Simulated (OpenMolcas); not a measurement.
# Pt⁵⁺ among point charges: CASSCF and CASPT2 levels and susceptibility, part 2 of 2

How does a field of 5 point charges split the states of Pt⁵⁺, and what χT follows?

OpenMolcas 26.06; ANO-RCC-VDZP, DKH2, active space 5 electrons in 5 orbitals (5d), orbitals: per spin and parity. Surroundings: 5 point charges of -2 e arranged as a trigonal bipyramid (D3h), 1.78 Å from the ion, with the axial distance 1.851 Å.

## (7) CASPT2: IPEA 0.25, imaginary shift 0.1 (closed shells correlated: 4f 5s 5p)

a.inp reads:

```
>>> COPY JOB001 $Project.JobIph
&CASPT2
Multistate=1 1
Frozen=23
IPEA=0.25
Imaginary=0.1
MaxIter=60
WThr=0.0 0.3 0.05
PrWF=0.5
NoMix
>>> COPY JOB002 $Project.JobIph
&CASPT2
Multistate=24 1 2 3 4 5 6 7 8 9 10 11 12 13 14 15 16 17 18 19 20 21 22
23 24
NoMult
Frozen=23
IPEA=0.25
Imaginary=0.1
MaxIter=60
WThr=0.0 0.3 0.05
PrWF=0.5
NoMix
>>> COPY JOB003 $Project.JobIph
&CASPT2
Multistate=75 1 2 3 4 5 6 7 8 9 10 11 12 13 14 15 16 17 18 19 20 21 22
23 24 25 26 27 28 29 30 31 32 33 34 35 36 37 38 39 40 41 42 43 44 45 46
47 48 49 50 51 52 53 54 55 56 57 58 59 60 61 62 63 64 65 66 67 68 69 70
71 72 73 74 75
NoMult
Frozen=23
IPEA=0.25
Imaginary=0.1
MaxIter=60
WThr=0.0 0.3 0.05
PrWF=0.5
NoMix
```

Started as:

```
> OMP_NUM_THREADS=1 MOLCAS_MEM=1689 MOLCAS_PROJECT=a pymolcas a.inp > a.log
```

The program printed:

```text
Orbital specifications:
      -----------------------

      Symmetry species                           1
                                                 a
      Frozen orbitals                           23
      Inactive orbitals                         11
      Active orbitals                            5
      Secondary orbitals                        20
      Deleted orbitals                           0
      Number of basis functions                 59
Type of calculation                        SS-CASPT2
      Fock operator                              state-specific
      IPEA shift                                 0.25
      Real shift                                 0.00
      Imaginary shift                            0.10
      The input orbitals will be transformed to quasi-canonical
Reference energy:      -18404.9619411349
      E2 (Non-variational):      -0.2287256685
      Shift correction:          -0.0000754798
      E2 (Variational):          -0.2288011483
      Total energy:          -18405.1907422832
      Residual norm:              0.0000001203
      Reference weight:           0.96201
      Contributions to the CASPT2 correlation energy
      Active & Virtual Only:         -0.0373654782
      One Inactive Excited:          -0.1037500571
      Two Inactive Excited:          -0.0876101332
::    CASPT2 Root  1     Total energy: -18405.19074228
Orbital specifications:
      -----------------------

      Symmetry species                           1
                                                 a
      Frozen orbitals                           23
      Inactive orbitals                         11
      Active orbitals                            5
      Secondary orbitals                        20
      Deleted orbitals                           0
      Number of basis functions                 59
Type of calculation                        SS-CASPT2
      Fock operator                              state-specific
      IPEA shift                                 0.25
      Real shift                                 0.00
      Imaginary shift                            0.10
      The input orbitals will be transformed to quasi-canonical
Reference energy:      -18404.8588419085
      E2 (Non-variational):      -0.2368199099
      Shift correction:          -0.0000870590
      E2 (Variational):          -0.2369069690
      Total energy:          -18405.0957488775
      Residual norm:              0.0000008658
      Reference weight:           0.96019
      Contributions to the CASPT2 correlation energy
      Active & Virtual Only:         -0.0428264434
      One Inactive Excited:          -0.1023339327
      Two Inactive Excited:          -0.0916595339
Reference energy:      -18404.8588419083
      E2 (Non-variational):      -0.2368191370
      Shift correction:          -0.0000870671
      E2 (Variational):          -0.2369062041
      Total energy:          -18405.0957481124
      Residual norm:              0.0000008647
      Reference weight:           0.96019
      Contributions to the CASPT2 correlation energy
      Active & Virtual Only:         -0.0428264265
      One Inactive Excited:          -0.1023331872
      Two Inactive Excited:          -0.0916595234
::    CASPT2 Root  1     Total energy: -18405.09574888
::    CASPT2 Root  2     Total energy: -18405.09574811
::    CASPT2 Root  3     Total energy: -18405.07434206
::    CASPT2 Root  4     Total energy: -18405.07427404
::    CASPT2 Root  5     Total energy: -18405.06449208
::    CASPT2 Root  6     Total energy: -18405.06413177
::    CASPT2 Root  7     Total energy: -18405.06295504
::    CASPT2 Root  8     Total energy: -18405.06316471
::    CASPT2 Root  9     Total energy: -18405.06337671
::    CASPT2 Root 10     Total energy: -18405.04968403
::    CASPT2 Root 11     Total energy: -18405.04974800
::    CASPT2 Root 12     Total energy: -18405.04703452
::    CASPT2 Root 13     Total energy: -18405.04278997
::    CASPT2 Root 14     Total energy: -18405.04279029
::    CASPT2 Root 15     Total energy: -18405.03615139
::    CASPT2 Root 16     Total energy: -18405.02160895
::    CASPT2 Root 17     Total energy: -18405.02160659
::    CASPT2 Root 18     Total energy: -18404.98465799
::    CASPT2 Root 19     Total energy: -18404.98356597
::    CASPT2 Root 20     Total energy: -18404.98333954
::    CASPT2 Root 21     Total energy: -18404.96491704
::    CASPT2 Root 22     Total energy: -18404.96491607
::    CASPT2 Root 23     Total energy: -18404.95664089
::    CASPT2 Root 24     Total energy: -18404.95675151
Orbital specifications:
      -----------------------

      Symmetry species                           1
                                                 a
      Frozen orbitals                           23
      Inactive orbitals                         11
      Active orbitals                            5
      Secondary orbitals                        20
      Deleted orbitals                           0
      Number of basis functions                 59
Type of calculation                        SS-CASPT2
      Fock operator                              state-specific
      IPEA shift                                 0.25
      Real shift                                 0.00
      Imaginary shift                            0.10
      The input orbitals will be transformed to quasi-canonical
Reference energy:      -18404.7994116658
      E2 (Non-variational):      -0.2376186686
      Shift correction:          -0.0000834842
      E2 (Variational):          -0.2377021528
      Total energy:          -18405.0371138186
      Residual norm:              0.0000003242
      Reference weight:           0.96029
      Contributions to the CASPT2 correlation energy
      Active & Virtual Only:         -0.0422970007
      One Inactive Excited:          -0.1050036194
      Two Inactive Excited:          -0.0903180485
Reference energy:      -18404.7994116596
      E2 (Non-variational):      -0.2376535031
      Shift correction:          -0.0000835379
      E2 (Variational):          -0.2377370410
      Total energy:          -18405.0371487007
      Residual norm:              0.0000003254
      Reference weight:           0.96028
      Contributions to the CASPT2 correlation energy
      Active & Virtual Only:         -0.0423025710
      One Inactive Excited:          -0.1050300503
      Two Inactive Excited:          -0.0903208818
::    CASPT2 Root  1     Total energy: -18405.03711382
::    CASPT2 Root  2     Total energy: -18405.03714870
::    CASPT2 Root  3     Total energy: -18405.03627288
::    CASPT2 Root  4     Total energy: -18405.03627312
::    CASPT2 Root  5     Total energy: -18405.02977755
::    CASPT2 Root  6     Total energy: -18405.02933790
::    CASPT2 Root  7     Total energy: -18405.02807574
::    CASPT2 Root  8     Total energy: -18405.02807404
::    CASPT2 Root  9     Total energy: -18405.02144234
::    CASPT2 Root 10     Total energy: -18405.02143948
::    CASPT2 Root 11     Total energy: -18405.01015012
::    CASPT2 Root 12     Total energy: -18405.01018314
::    CASPT2 Root 13     Total energy: -18405.00874042
::    CASPT2 Root 14     Total energy: -18405.00546941
::    CASPT2 Root 15     Total energy: -18405.00546508
::    CASPT2 Root 16     Total energy: -18405.00089703
::    CASPT2 Root 17     Total energy: -18405.00092171
::    CASPT2 Root 18     Total energy: -18404.99745565
::    CASPT2 Root 19     Total energy: -18404.99419448
::    CASPT2 Root 20     Total energy: -18404.98885924
::    CASPT2 Root 21     Total energy: -18404.98890834
::    CASPT2 Root 22     Total energy: -18404.98870573
::    CASPT2 Root 23     Total energy: -18404.98861638
::    CASPT2 Root 24     Total energy: -18404.98394990
::    CASPT2 Root 25     Total energy: -18404.98388554
::    CASPT2 Root 26     Total energy: -18404.97818252
::    CASPT2 Root 27     Total energy: -18404.97818302
::    CASPT2 Root 28     Total energy: -18404.97408262
::    CASPT2 Root 29     Total energy: -18404.96875924
::    CASPT2 Root 30     Total energy: -18404.96847343
```

Time for this run: 14 s (1 thread, shared host).

SS-CASPT2: lowest energy less the reference's lowest, -0.2288 hartree; reference weights 0.953 to 0.962.

Spin-free states, with their symmetry labels:

```
  state  degeneracy  E (cm-1)  free-ion L (%)
    6A1           1         0         S (100)
     4E           2     20849          G (64)
     4E           2     25554          G (82)
    4A2           1     27709          G (99)
    4A1           1     27788          G (99)
     4E           2     27977         G (100)
    4A1           1     28046         G (100)
     4E           2     30952          D (81)
    4A2           1     31540         P (100)
     4E           2     32472          D (89)
     2E           2     33714          I (56)
     2E           2     33902          I (70)
    4A1           1     33929         D (100)
    2A1           1     35328          I (64)
    2A2           1     35424          I (64)
     2E           2     35701          I (52)
     4E           2     37121          P (64)
     2E           2     37157          D (41)
     2E           2     39632          I (84)
    2A1           1     39945          I (95)
doublet           2     40663         I (100)
     2E           2     41664          D (59)
    2A2           1     42422          F (81)
    2A1           1     43137          D (96)
```

With spin-orbit coupling:

```
E (cm-1)  Degeneracy  Label  2S+1                g
       0           2   E1/2     6   0.00 0.00 9.42
     140           2   E3/2     6   0.00 0.00 5.61
     680           2   E1/2     6   1.92 5.73 5.73
   15450           2   E3/2     4   0.00 0.00 3.63
   17380           2   E1/2     4   0.03 0.03 5.98
   20590           2   E1/2     4   0.73 0.73 1.21
   23450           2   E1/2     4   0.27 0.27 1.14
   23690           2   E1/2     4   0.11 0.11 9.28
   23980           2   E3/2     4   0.00 0.00 2.95
   24350           2   E1/2     4   0.09 0.09 6.95
   25340           2   E1/2     4   1.78 1.78 2.60
   26640           2   E3/2     4   0.00 0.00 2.59
   26860           2   E1/2     4   0.06 0.06 4.20
   27140           2   E1/2     4  0.00 0.00 12.85
   28010           2   E1/2     4   0.18 1.15 1.15
   28470           2   E3/2     4  0.00 0.00 10.99
   29000           2   E3/2     4   0.00 0.00 3.44
   29070           2   E1/2     4   0.07 0.07 8.26
   29500           2   E1/2     4   0.23 0.23 5.32
   29800           2   E1/2     4   0.24 0.24 1.12
   30180           2   E1/2     4   0.02 0.02 6.95
   30350           2   E3/2     4   0.00 0.00 4.33
   30580           2   E3/2     4   0.00 0.00 9.75
   30800           2   E1/2     4   0.27 0.27 5.47
```

Powder χT (cm³ K/mol): 2.80 at 2 K, 2.83 at 5 K, 2.89 at 10 K, 3.00 at 20 K, 3.29 at 50 K, 3.47 at 100 K, 3.52 at 150 K, 3.56 at 200 K, 3.60 at 250 K, 3.64 at 300 K.

## (8) The methods side by side

A. CASSCF
B. SS-CASPT2, IPEA 0.25, imaginary shift 0.1 (closed shells correlated: 4f 5s 5p)

```
method  ground state  first gap with spin-orbit (cm-1)  χT at 300 K
     A           6A1                             201.7         3.74
     B           6A1                             136.7         3.64
```

## (9) What came out

The summary covers parts 1 to 2.

| quantity | value |
| --- | --- |
| method | SS-CASPT2, IPEA 0.25, imaginary shift 0.1 (closed shells correlated: 4f 5s 5p) |
| spin-free ground state | 6A1, 1-fold in its orbital part |
| lowest level | 2-fold E1/2, g = 0.00, 0.00, 9.42 |
| next level | 136.7 cm⁻¹ |
| χT at 300 K | 3.64 cm³ K/mol |
| effective moment at 300 K | 5.39 μB |

Cost by method:

```
                                                 method  time of its own steps  time with the reference
                                              A. CASSCF                   19 s                     19 s
B. SS-CASPT2, IPEA 0.25, imaginary shift 0.1, +4f 5s 5p                   14 s                     34 s
```

Times are of one thread on a shared host.

In words: The spin-free ground state (6A1) comes to 100 % from free-ion S terms and keeps the highest spin of the shell. χT at 300 K is 3.64, against 4.39 cm³ K/mol for the spin alone, so spin-orbit coupling lowers it. An active space of the d shell alone favours high spin; real ions in strong fields can be low spin. CASPT2 does not keep the components of a term degenerate, and the means are used. The field of point charges can differ much from that of real complexes. With metal d orbitals alone active, the gaps between spin states are rough; where two lie within a few thousand cm-1, their order is open. This is an electrostatic model: the charges have no orbitals.

Cost: of two timed runs behind this, the shorter took 14 s of wall time and the longer 19 s, on one thread (processor not recorded).
